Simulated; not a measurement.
LiYSe2: the effect of exact exchange

The system is LiYSe2.

```
Y Se Li
1.0
     2.02966    1.17182    6.45391
    -2.02966    1.17182    6.45391
     0.00000   -2.34365    6.45391
Y Se Li
1 2 1
Direct
  0.00000 0.00000 0.00000
  0.24892 0.24892 0.24892
  0.75108 0.75108 0.75108
  0.50000 0.50000 0.50000
```

The cell comes from a database or a generator and needn't be the stable form of this composition.

Alike in all runs:

```yaml
Program: an electronic-structure code
Task: single point
Functional: HSE06 form with a typed share of exact exchange
Potentials_or_basis: built-in PAW
Cutoff: "420 eV (not typed: the program's choice for these potentials)"
k_mesh: 4 × 4 × 4
Occupations: fermi-dirac, width 0.05 eV
Spin: no spin polarisation
```

```tsv
exact exchange	gap on the mesh (eV)	pressure (GPa)	largest force (eV/Å)
0.25	2.35	-0.1	0.04
0.3	2.53	-0.2	0.05
0.4	?	?	?
0.5	3.26	-0.8	0.12
```

Q: What does the run with exact exchange 0.4 give?

A: gap on the mesh 2.89 eV; pressure -0.5 GPa; largest force 0.09 eV/Å.

Worked out: A straight line through the other rows of the gap on the mesh, of slope 3.64 eV per unit of exact exchange, gives 2.90 eV, against the run's 2.89. A straight line through the other rows of the largest force, of slope 0.329 eV/Å per unit of exact exchange, gives 0.09 eV/Å, against the run's 0.09.

Caveats: all runs use coarse meshes; the PAW data sets come from PBE, with cores solved anew for the run's functional, which leaves a small shift of forces and pressure; the thresholds are loose for stress.

A k mesh can miss the band edges.

Timing: 4 timed runs behind this (inputs of 4 atoms) took 61 to 66 s of wall time each, on 2 threads of Intel Xeon at 2.7 GHz. Launch command: `dft run input.yaml --threads 2 --pin off --max-ram 5632MiB --backend cpu --events-out ev --progress --plain --runs-dir out`. The hosts were shared, so the times are rough. The program was a development build.
